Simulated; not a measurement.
# GeNH₂ (doublet): the correlation ladder at angle N2–Ge1–H3 = 180.0°, cc-pVDZ, part 2 of 2

Gaussian basis; cc-pVDZ, core rule «outside noble gas», up to 15 orbitals frozen. Earlier steps stand in the parts before.

### Step 11. CASSCF and MRCISD+Q, 11 electrons in 10 orbitals

The input, in.yaml:

```yaml
crystal:
  periodic: [false, false, false]
  atoms:
    - {symbol: Ge, position_ang: [0.000000, 0.141008, 0.241002]}
    - {symbol: N, position_ang: [0.000000, -0.675005, -1.264907]}
    - {symbol: H, position_ang: [0.000000, 0.894213, 1.631003]}
    - {symbol: H, position_ang: [0.000000, -1.676210, -1.421865]}
basis:
  gaussian: {orbitals: cc-pVDZ}
magnetization: {spin_polarized: false, initial_magnetization: 1}
correlation: {method: fic_mrcisd_q, electrons: outside_noble_gas, active_space: {window: {electrons: 11, orbitals: 10}, shells: [{species: Ge, l: s, shell: 4}, {species: Ge, l: p, shell: 4}, {species: H, l: s, shell: 1}, {species: "N", l: s, shell: 2}, {species: "N", l: p, shell: 2}]}}
```

Command:

```
dft run in.yaml --threads 1 --pin off --events-out ev --progress --plain --max-ram 2393MiB
```

Log, shortened:

```text
Functional definition: HF
  name "HF"
  cite "Fock, Z. Phys. 61, 126 (1930) doi:10.1007/BF01340294"
  parent pbe
[...]
977 factors; integrals over basis functions are off by at most 2.2e-7 eV
[...]
mean field -57981.84552405 eV, -2130.7935215023 hartree, gradient 2.1e-6 eV, S^2 0.750000; 11 other end points of the search recorded, 0 dependent functions left out
reference -57981.84552405 eV, -2130.7935215023 hartree; 21, 20 occupied and 30, 31 virtual orbitals, 977 factors
state -57985.75238638 eV, -2130.9370960449 hartree
contracted CI cycle   1: correlation 0.00000000 eV, 0.0000000000 hartree, residual 1.80e1 eV
contracted CI cycle   2: correlation -3.80577064 eV, -0.1398594914 hartree, residual 3.55e0 eV
contracted CI cycle   3: correlation -3.96306145 eV, -0.1456398219 hartree, residual 9.05e-1 eV
contracted CI cycle   4: correlation -3.97336647 eV, -0.1460185245 hartree, residual 2.89e-1 eV
contracted CI cycle   5: correlation -3.97438356 eV, -0.1460559021 hartree, residual 8.82e-2 eV
contracted CI cycle   6: correlation -3.97447455 eV, -0.1460592459 hartree, residual 2.54e-2 eV
contracted CI cycle   7: correlation -3.97448265 eV, -0.1460595434 hartree, residual 7.34e-3 eV
contracted CI cycle   8: correlation -3.97448334 eV, -0.1460595686 hartree, residual 2.06e-3 eV
contracted CI cycle   9: correlation -3.97448339 eV, -0.1460595705 hartree, residual 5.98e-4 eV
state -57985.75238638 eV, -2130.9370960449 hartree; corrected -57989.97620213 eV, -2131.0923184107 hartree
Total energy: -57989.97620213 eV, -2131.0923184107 hartree
Checks for a lower state left out: starts, orbital_swaps
```

It took 13 s on 1 thread of Arm Neoverse V2, shared host; peak memory 0.55 GiB.

From the report: 26,656 determinants; active occupations 2.00, 1.98, 1.97, 1.93, 1.93, 1.00, 0.08, 0.07, 0.03, 0.02.

### Step 12. CASSCF and NEVPT2, 11 electrons in 10 orbitals

The input, in.yaml:

```yaml
crystal:
  periodic: [false, false, false]
  atoms:
    - {symbol: Ge, position_ang: [0.000000, 0.141008, 0.241002]}
    - {symbol: N, position_ang: [0.000000, -0.675005, -1.264907]}
    - {symbol: H, position_ang: [0.000000, 0.894213, 1.631003]}
    - {symbol: H, position_ang: [0.000000, -1.676210, -1.421865]}
basis:
  gaussian: {orbitals: cc-pVDZ}
magnetization: {spin_polarized: false, initial_magnetization: 1}
correlation: {method: sc_nevpt2, electrons: outside_noble_gas, active_space: {window: {electrons: 11, orbitals: 10}, shells: [{species: Ge, l: s, shell: 4}, {species: Ge, l: p, shell: 4}, {species: H, l: s, shell: 1}, {species: "N", l: s, shell: 2}, {species: "N", l: p, shell: 2}]}}
```

Launched as before.

Log, shortened:

```text
Functional definition: HF
  name "HF"
  cite "Fock, Z. Phys. 61, 126 (1930) doi:10.1007/BF01340294"
  parent pbe
[...]
977 factors; integrals over basis functions are off by at most 2.2e-7 eV
[...]
mean field -57981.84552405 eV, -2130.7935215023 hartree, gradient 2.1e-6 eV, S^2 0.750000; 11 other end points of the search recorded, 0 dependent functions left out
reference -57981.84552405 eV, -2130.7935215023 hartree; 21, 20 occupied and 30, 31 virtual orbitals, 977 factors
state -57985.75238638 eV, -2130.9370960449 hartree
state -57985.75238638 eV, -2130.9370960449 hartree; corrected -57988.97733036 eV, -2131.0556105501 hartree
Total energy: -57988.97733036 eV, -2131.0556105501 hartree
Checks for a lower state left out: starts, orbital_swaps
```

Run time: 10 s. Hardware: 1 thread of Arm Neoverse V2, shared host.

From the report: 26,656 determinants; active occupations 2.00, 1.98, 1.97, 1.93, 1.93, 1.00, 0.08, 0.07, 0.03, 0.02.

### Step 13. Natural occupations

Natural occupations of the CASSCF valence state about the gap (report; correlated orbitals 2 to 10): 1.983, 1.972, 1.935, 1.925, 1.004, 0.077, 0.067, 0.025, 0.016. The count of effectively unpaired electrons, Σ n²(2 − n)², is 1.08; a single determinant of this spin has 1.

### Step 14. The ladder

The yardstick is RCCSDT(Q), where the cluster series has nearly closed. Rows without a time come out of other runs: HF, MP2 and CCSD of CCSD(T), CCSDT of CCSDT(Q), CASSCF and MRCISD of the multireference runs.

Differences are taken before rounding.

```
          method  energy from the lowest RHF (kJ/mol)  from RCCSDT(Q) (kJ/mol)   time
             RHF                                  0.0                   +792.9       
             UHF                                -31.5                   +761.5       
            RMP2                               -708.2                    +84.7       
            UMP2                               -633.3                   +159.6       
           RCCSD                               -748.0                    +44.9       
           UCCSD                               -747.6                    +45.3       
        RCCSD(T)                               -786.2                     +6.7   12 s
        UCCSD(T)                               -779.6                    +13.4   28 s
         BCCD(T)                               -785.8                     +7.1   12 s
          RCCSDT                               -788.9                     +4.1       
          UCCSDT                               -788.8                     +4.2       
       RCCSDT(Q)                               -792.9                        0   35 s
       UCCSDT(Q)                               -794.7                     -1.8   59 s
     CASSCF pair                                -79.4                   +713.5       
     NEVPT2 pair                               -698.7                    +94.2  5.5 s
     MRCISD pair                               -699.2                    +93.7       
   MRCISD+Q pair                               -770.3                    +22.7  5.5 s
  CASSCF valence                               -377.0                   +415.9       
  NEVPT2 valence                               -688.1                   +104.8   10 s
  MRCISD valence                               -760.5                    +32.5       
MRCISD+Q valence                               -784.5                     +8.4   13 s
```

Among the levels timed on like hardware and quicker than the yardstick, those that no quicker one beats, quickest first: MRCISD+Q pair (5.5 s, +22.7 kJ/mol); RCCSD(T) (12 s, +6.7 kJ/mol).

Not comparable, so not listed: CISD (they don't share determinant, frozen orbitals or solution with the rows shown, or repeat one).

### Step 15. Outcome

The summary covers parts 1 to 2.

| quantity | value |
| --- | --- |
| RCCSDT(Q) below the RHF energy | -8.2180 eV |
| RMP2 from RCCSDT(Q) | +84.7 kJ/mol |
| UMP2 from RCCSDT(Q) | +159.6 kJ/mol |
| RCCSD from RCCSDT(Q) | +44.9 kJ/mol |
| RCCSD(T) from RCCSDT(Q) | +6.7 kJ/mol |
| UCCSD(T) from RCCSDT(Q) | +13.4 kJ/mol |
| UCCSDT(Q) from RCCSDT(Q) | -1.8 kJ/mol |
| NEVPT2 pair from RCCSDT(Q) | +94.2 kJ/mol |
| MRCISD+Q pair from RCCSDT(Q) | +22.7 kJ/mol |
| NEVPT2 valence from RCCSDT(Q) | +104.8 kJ/mol |
| levels within 1 kcal/mol (43 meV) | RCCSDT, UCCSDT, UCCSDT(Q) |
| T1 diagnostic | 0.041 |
| effectively unpaired electrons | 1.08 |

In words: RCCSD(T) misses by +6.7 kJ/mol, 0.8 % of the correlation energy. CCSD(T) misses by +6.7 kJ/mol on the restricted determinant and by +13.4 kJ/mol on the unrestricted one; the two need not hold the same state or core. The occupations are near whole numbers, but T1 = 0.041 shows that the orbitals relax strongly. Of the multireference levels listed MRCISD+Q valence comes nearest in total energy (+8.4 kJ/mol), which doesn't show that its space is the better one. These misses are within one basis, not against nature; the frozen cores of restricted and unrestricted runs differ, which can shift their rows.

For cost: RCCSD(T) gets within 6.7 kJ/mol in 12 s, where RCCSDT(Q) took 35 s; the quickest level in the cost chart, MRCISD+Q pair, takes 5.5 s and misses by 22.7 kJ/mol.
